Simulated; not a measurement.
# BGe (quartet): PBE, BLYP, r2SCAN, B97M-V, PBE0, B3LYP, wB97M-V, B2PLYP over vertical spin and charge gaps, def2-QZVPP

Aim: run BGe (quartet) with these functionals over vertical spin and charge gaps, and hold them against the top wave-function level at the same points.

Method: def2-QZVPP, all electrons in the functionals, frozen cores in the correlation of double hybrids and RPA; program: unnamed code, Gaussian basis.

Plan: PBE, BLYP, r2SCAN, B97M-V, PBE0, B3LYP, wB97M-V, B2PLYP, at charge 0, quartet; charge 0, doublet; charge 0, sextet; charge 1, triplet; charge 1, quintet (not every functional at every point).

10 further runs of the same task are left out: 4 that didn't finish, 6 set aside as unsound or not needed.

## Step 1: The system

The geometry is a PBE0/def2-TZVP stationary point (not a proven minimum). No spin-orbit coupling is included. The filled d shell of Ge may be among the frozen orbitals whatever the setting's name suggests.

2 atoms, charge 0, spin multiplicity 4.

Atoms are counted from 1 here; the program's logs count them from 0.

Bond lengths: Ge1–B2 1.977 Å.

No dispersion term is added; B97M-V, wB97M-V hold VV10 nonlocal correlation. B3LYP takes the VWN-RPA correlation.

The geometry shown and the zero of energy belong to the point charge 0, quartet. The yardstick, RCCSD(T), and other wave-function levels (R restricted, U unrestricted, valence and pair active spaces) come from earlier runs.

## Step 2: PBE, charge 0, quartet

in.yaml reads:

```yaml
crystal:
  periodic: [false, false, false]
  atoms:
    - {symbol: Ge, position_ang: [0.000000, 0.000000, 0.000000]}
    - {symbol: B, position_ang: [0.000000, 0.000000, 1.977400]}
basis:
  gaussian: {orbitals: "def2-QZVPP.json"}
magnetization: {spin_polarized: true, initial_magnetization: 3}
hamiltonian: {xc: {name: PBE}}
output: {orbitals: {seedname: orbitals}}
```

On the command line:

```
dft run in.yaml --threads 1 --pin off --events-out ev --progress --plain --max-ram 2393MiB
```

Log, cut to the lines that bear on the results:

```text
Functional definition: PBE
  name "PBE"
  cite "Perdew, Burke & Ernzerhof, Phys. Rev. Lett. 77, 3865 (1996) doi:10.1103/PhysRevLett.77.3865"
  parent pbe
[...]
694 factors; their error is unknown
[...]
mean field -57181.72433649 eV, -2101.3896102010 hartree, gradient 5.1e-5 eV, S^2 3.751623; 0 other end points of the search recorded, 0 dependent functions left out
reference -57181.72437312 eV, -2101.3896115474 hartree; 20, 17 occupied and 126, 129 virtual orbitals, 694 factors
Total energy: -57181.72437312 eV, -2101.3896115474 hartree
```

Run time: 3.6 s. Hardware: 1 thread of Arm Neoverse V1, shared host.

From the report: ⟨S²⟩ of the determinant 3.752 (pure quartet: 3.75).

## Step 3: PBE, charge 0, sextet

Edit in.yaml of step 2 so:

```diff
@@ -7,3 +7,3 @@
   gaussian: {orbitals: "def2-QZVPP.json"}
-magnetization: {spin_polarized: true, initial_magnetization: 3}
+magnetization: {spin_polarized: true, initial_magnetization: 5}
 hamiltonian: {xc: {name: PBE}}
```

Launched as before.

Log, cut to the lines that bear on the results:

```text
Functional definition: PBE
  name "PBE"
  cite "Perdew, Burke & Ernzerhof, Phys. Rev. Lett. 77, 3865 (1996) doi:10.1103/PhysRevLett.77.3865"
  parent pbe
[...]
694 factors; their error is unknown
[...]
mean field -57177.55350935 eV, -2101.2363351309 hartree, gradient 2.5e-5 eV, S^2 8.751950; 1 other end points of the search recorded, 0 dependent functions left out
reference -57177.55354644 eV, -2101.2363364939 hartree; 21, 16 occupied and 125, 130 virtual orbitals, 694 factors
Total energy: -57177.55354644 eV, -2101.2363364939 hartree
```

Run time: 6 s. Hardware: 1 thread of Arm Neoverse V1, shared host.

From the report: ⟨S²⟩ of the determinant 8.752 (pure sextet: 8.75).

From charge 0, quartet: +4.171 eV.

## Step 4: PBE, charge 1, triplet

Edit in.yaml of step 3 so:

```diff
@@ -7,3 +7,4 @@
   gaussian: {orbitals: "def2-QZVPP.json"}
-magnetization: {spin_polarized: true, initial_magnetization: 5}
+total_charge: 1
+magnetization: {spin_polarized: true, initial_magnetization: 2}
 hamiltonian: {xc: {name: PBE}}
```

Same command.

Log, cut to the lines that bear on the results:

```text
Functional definition: PBE
  name "PBE"
  cite "Perdew, Burke & Ernzerhof, Phys. Rev. Lett. 77, 3865 (1996) doi:10.1103/PhysRevLett.77.3865"
  parent pbe
[...]
694 factors; their error is unknown
[...]
mean field -57172.95063558 eV, -2101.0671826397 hartree, gradient 4.3e-6 eV, S^2 2.019526; 6 other end points of the search recorded, 0 dependent functions left out
reference -57172.95067635 eV, -2101.0671841381 hartree; 19, 17 occupied and 127, 129 virtual orbitals, 694 factors
Total energy: -57172.95067635 eV, -2101.0671841381 hartree
```

It took 13 s on 1 thread of Arm Neoverse V1, shared host; peak memory 0.25 GiB.

From the report: ⟨S²⟩ of the determinant 2.020 (pure triplet: 2.00).

From charge 0, quartet: +8.774 eV.

## Step 5: PBE, charge 1, quintet

Edit in.yaml of step 4 so:

```diff
@@ -8,3 +8,3 @@
 total_charge: 1
-magnetization: {spin_polarized: true, initial_magnetization: 2}
+magnetization: {spin_polarized: true, initial_magnetization: 4}
 hamiltonian: {xc: {name: PBE}}
```

Same command.

Log, cut to the lines that bear on the results:

```text
Functional definition: PBE
  name "PBE"
  cite "Perdew, Burke & Ernzerhof, Phys. Rev. Lett. 77, 3865 (1996) doi:10.1103/PhysRevLett.77.3865"
  parent pbe
[...]
694 factors; their error is unknown
[...]
mean field -57171.29587288 eV, -2101.0063712322 hartree, gradient 1.2e-5 eV, S^2 6.001563; 0 other end points of the search recorded, 0 dependent functions left out
reference -57171.29591693 eV, -2101.0063728508 hartree; 20, 16 occupied and 126, 130 virtual orbitals, 694 factors
Total energy: -57171.29591693 eV, -2101.0063728508 hartree
```

Wall time 3 s (1 thread of Arm Neoverse V1, shared host).

From the report: ⟨S²⟩ of the determinant 6.002 (pure quintet: 6.00).

From charge 0, quartet: +10.428 eV.

## Step 6: BLYP, charge 0, quartet

in.yaml reads:

```yaml
crystal:
  periodic: [false, false, false]
  atoms:
    - {symbol: Ge, position_ang: [0.000000, 0.000000, 0.000000]}
    - {symbol: B, position_ang: [0.000000, 0.000000, 1.977400]}
basis:
  gaussian: {orbitals: "def2-QZVPP.json"}
magnetization: {spin_polarized: true, initial_magnetization: 3}
hamiltonian: {xc: {name: BLYP}}
```

The command is unchanged.

Log, cut to the lines that bear on the results:

```text
Functional definition: BLYP
  name "BLYP"
  cite "Becke, Phys. Rev. A 38, 3098 (1988) doi:10.1103/PhysRevA.38.3098"
  cite "Lee, Yang & Parr, Phys. Rev. B 37, 785 (1988) doi:10.1103/PhysRevB.37.785"
[...]
694 factors; their error is unknown
[...]
mean field -57192.87298871 eV, -2101.7993156133 hartree, gradient 5.4e-6 eV, S^2 3.751802; 0 other end points of the search recorded, 0 dependent functions left out
reference -57192.87322815 eV, -2101.7993244128 hartree; 20, 17 occupied and 126, 129 virtual orbitals, 694 factors
Total energy: -57192.87322815 eV, -2101.7993244128 hartree
```

Run time: 4.1 s. Hardware: 1 thread of Arm Neoverse V1, shared host.

From the report: ⟨S²⟩ of the determinant 3.752 (pure quartet: 3.75).

## Step 7: BLYP, charge 0, sextet

Edit in.yaml of step 6 so:

```diff
@@ -7,3 +7,3 @@
   gaussian: {orbitals: "def2-QZVPP.json"}
-magnetization: {spin_polarized: true, initial_magnetization: 3}
+magnetization: {spin_polarized: true, initial_magnetization: 5}
 hamiltonian: {xc: {name: BLYP}}
```

The command is unchanged.

Log, cut to the lines that bear on the results:

```text
Functional definition: BLYP
  name "BLYP"
  cite "Becke, Phys. Rev. A 38, 3098 (1988) doi:10.1103/PhysRevA.38.3098"
  cite "Lee, Yang & Parr, Phys. Rev. B 37, 785 (1988) doi:10.1103/PhysRevB.37.785"
[...]
694 factors; their error is unknown
[...]
mean field -57188.31853402 eV, -2101.6319424907 hartree, gradient 1.5e-5 eV, S^2 8.751630; 1 other end points of the search recorded, 0 dependent functions left out
reference -57188.31877273 eV, -2101.6319512629 hartree; 21, 16 occupied and 125, 130 virtual orbitals, 694 factors
Total energy: -57188.31877273 eV, -2101.6319512629 hartree
```

Wall time 7 s (1 thread of Arm Neoverse V1, shared host).

From the report: ⟨S²⟩ of the determinant 8.752 (pure sextet: 8.75).

From charge 0, quartet: +4.554 eV.

## Step 8: BLYP, charge 1, triplet

Edit in.yaml of step 7 so:

```diff
@@ -7,3 +7,4 @@
   gaussian: {orbitals: "def2-QZVPP.json"}
-magnetization: {spin_polarized: true, initial_magnetization: 5}
+total_charge: 1
+magnetization: {spin_polarized: true, initial_magnetization: 2}
 hamiltonian: {xc: {name: BLYP}}
```

Same command.

Log, cut to the lines that bear on the results:

```text
Functional definition: BLYP
  name "BLYP"
  cite "Becke, Phys. Rev. A 38, 3098 (1988) doi:10.1103/PhysRevA.38.3098"
  cite "Lee, Yang & Parr, Phys. Rev. B 37, 785 (1988) doi:10.1103/PhysRevB.37.785"
[...]
694 factors; their error is unknown
[...]
mean field -57184.31151698 eV, -2101.4846873306 hartree, gradient 9.8e-6 eV, S^2 2.015866; 10 other end points of the search recorded, 0 dependent functions left out
reference -57184.31177423 eV, -2101.4846967843 hartree; 19, 17 occupied and 127, 129 virtual orbitals, 694 factors
Total energy: -57184.31177423 eV, -2101.4846967843 hartree
```

Run time: 23 s. Hardware: 1 thread of Arm Neoverse V1, shared host.

From the report: ⟨S²⟩ of the determinant 2.016 (pure triplet: 2.00).

From charge 0, quartet: +8.561 eV.

## Step 9: BLYP, charge 1, quintet

Edit in.yaml of step 8 so:

```diff
@@ -8,3 +8,3 @@
 total_charge: 1
-magnetization: {spin_polarized: true, initial_magnetization: 2}
+magnetization: {spin_polarized: true, initial_magnetization: 4}
 hamiltonian: {xc: {name: BLYP}}
```

Launched as before.

Log, cut to the lines that bear on the results:

```text
Functional definition: BLYP
  name "BLYP"
  cite "Becke, Phys. Rev. A 38, 3098 (1988) doi:10.1103/PhysRevA.38.3098"
  cite "Lee, Yang & Parr, Phys. Rev. B 37, 785 (1988) doi:10.1103/PhysRevB.37.785"
[...]
694 factors; their error is unknown
[...]
mean field -57182.34233011 eV, -2101.4123210478 hartree, gradient 1.5e-5 eV, S^2 6.001281; 0 other end points of the search recorded, 0 dependent functions left out
reference -57182.34258911 eV, -2101.4123305658 hartree; 20, 16 occupied and 126, 130 virtual orbitals, 694 factors
Total energy: -57182.34258911 eV, -2101.4123305658 hartree
```

Run time: 3.8 s. Hardware: 1 thread of Arm Neoverse V1, shared host.

From the report: ⟨S²⟩ of the determinant 6.001 (pure quintet: 6.00).

From charge 0, quartet: +10.531 eV.

## Step 10: r2SCAN, charge 0, quartet

in.yaml reads:

```yaml
crystal:
  periodic: [false, false, false]
  atoms:
    - {symbol: Ge, position_ang: [0.000000, 0.000000, 0.000000]}
    - {symbol: B, position_ang: [0.000000, 0.000000, 1.977400]}
basis:
  gaussian: {orbitals: "def2-QZVPP.json"}
magnetization: {spin_polarized: true, initial_magnetization: 3}
hamiltonian: {xc: {name: r2SCAN}}
```

The command is unchanged.

Log, cut to the lines that bear on the results:

```text
Functional definition: r2SCAN
  name "r2SCAN"
  cite "Furness, Kaplan, Ning, Perdew & Sun, J. Phys. Chem. Lett. 11, 8208 (2020) doi:10.1021/acs.jpclett.0c02405"
  cite "Furness, Kaplan, Ning, Perdew & Sun, J. Phys. Chem. Lett. 11, 9248 (2020) doi:10.1021/acs.jpclett.0c03077"
  parent r2scan
[...]
694 factors; their error is unknown
[...]
mean field -57190.55831941 eV, -2101.7142530855 hartree, gradient 3.1e-5 eV, S^2 3.753609; 0 other end points of the search recorded, 0 dependent functions left out
reference -57190.55833491 eV, -2101.7142536553 hartree; 20, 17 occupied and 126, 129 virtual orbitals, 694 factors
Total energy: -57190.55833491 eV, -2101.7142536553 hartree
```

It took 8 s on 1 thread of Arm Neoverse V1, shared host.

From the report: ⟨S²⟩ of the determinant 3.754 (pure quartet: 3.75).

## Step 11: r2SCAN, charge 0, sextet

Edit in.yaml of step 10 so:

```diff
@@ -7,3 +7,3 @@
   gaussian: {orbitals: "def2-QZVPP.json"}
-magnetization: {spin_polarized: true, initial_magnetization: 3}
+magnetization: {spin_polarized: true, initial_magnetization: 5}
 hamiltonian: {xc: {name: r2SCAN}}
```

Same command.

Log, cut to the lines that bear on the results:

```text
Functional definition: r2SCAN
  name "r2SCAN"
  cite "Furness, Kaplan, Ning, Perdew & Sun, J. Phys. Chem. Lett. 11, 8208 (2020) doi:10.1021/acs.jpclett.0c02405"
  cite "Furness, Kaplan, Ning, Perdew & Sun, J. Phys. Chem. Lett. 11, 9248 (2020) doi:10.1021/acs.jpclett.0c03077"
  parent r2scan
[...]
694 factors; their error is unknown
[...]
mean field -57186.72507457 eV, -2101.5733839358 hartree, gradient 4.6e-5 eV, S^2 8.754165; 1 other end points of the search recorded, 0 dependent functions left out
reference -57186.72509016 eV, -2101.5733845090 hartree; 21, 16 occupied and 125, 130 virtual orbitals, 694 factors
Total energy: -57186.72509016 eV, -2101.5733845090 hartree
```

Run time: 12 s. Hardware: 1 thread of Arm Neoverse V1, shared host.

From the report: ⟨S²⟩ of the determinant 8.754 (pure sextet: 8.75).

From charge 0, quartet: +3.833 eV.

## Step 12: r2SCAN, charge 1, triplet

Edit in.yaml of step 11 so:

```diff
@@ -7,3 +7,4 @@
   gaussian: {orbitals: "def2-QZVPP.json"}
-magnetization: {spin_polarized: true, initial_magnetization: 5}
+total_charge: 1
+magnetization: {spin_polarized: true, initial_magnetization: 2}
 hamiltonian: {xc: {name: r2SCAN}}
```

Same command.

Log, cut to the lines that bear on the results:

```text
Functional definition: r2SCAN
  name "r2SCAN"
  cite "Furness, Kaplan, Ning, Perdew & Sun, J. Phys. Chem. Lett. 11, 8208 (2020) doi:10.1021/acs.jpclett.0c02405"
  cite "Furness, Kaplan, Ning, Perdew & Sun, J. Phys. Chem. Lett. 11, 9248 (2020) doi:10.1021/acs.jpclett.0c03077"
  parent r2scan
[...]
694 factors; their error is unknown
[...]
mean field -57181.63441252 eV, -2101.3863055562 hartree, gradient 8.0e-6 eV, S^2 2.159223; 11 other end points of the search recorded, 0 dependent functions left out
reference -57181.63442846 eV, -2101.3863061419 hartree; 19, 17 occupied and 127, 129 virtual orbitals, 694 factors
Total energy: -57181.63442846 eV, -2101.3863061419 hartree
```

Wall time 56 s (1 thread of Arm Neoverse V1, shared host); peak memory 0.28 GiB.

From the report: ⟨S²⟩ of the determinant 2.159 (pure triplet: 2.00).

From charge 0, quartet: +8.924 eV.

## Step 13: r2SCAN, charge 1, quintet

Edit in.yaml of step 12 so:

```diff
@@ -8,3 +8,3 @@
 total_charge: 1
-magnetization: {spin_polarized: true, initial_magnetization: 2}
+magnetization: {spin_polarized: true, initial_magnetization: 4}
 hamiltonian: {xc: {name: r2SCAN}}
```

Launched as before.

Log, cut to the lines that bear on the results:

```text
Functional definition: r2SCAN
  name "r2SCAN"
  cite "Furness, Kaplan, Ning, Perdew & Sun, J. Phys. Chem. Lett. 11, 8208 (2020) doi:10.1021/acs.jpclett.0c02405"
  cite "Furness, Kaplan, Ning, Perdew & Sun, J. Phys. Chem. Lett. 11, 9248 (2020) doi:10.1021/acs.jpclett.0c03077"
  parent r2scan
[...]
694 factors; their error is unknown
[...]
mean field -57180.31604062 eV, -2101.3378562826 hartree, gradient 3.2e-5 eV, S^2 6.003611; 0 other end points of the search recorded, 0 dependent functions left out
reference -57180.31605739 eV, -2101.3378568987 hartree; 20, 16 occupied and 126, 130 virtual orbitals, 694 factors
Total energy: -57180.31605739 eV, -2101.3378568987 hartree
```

It took 8 s on 1 thread of Arm Neoverse V1, shared host.

From the report: ⟨S²⟩ of the determinant 6.004 (pure quintet: 6.00).

From charge 0, quartet: +10.242 eV.

(Part 1 of 3 ends here.)
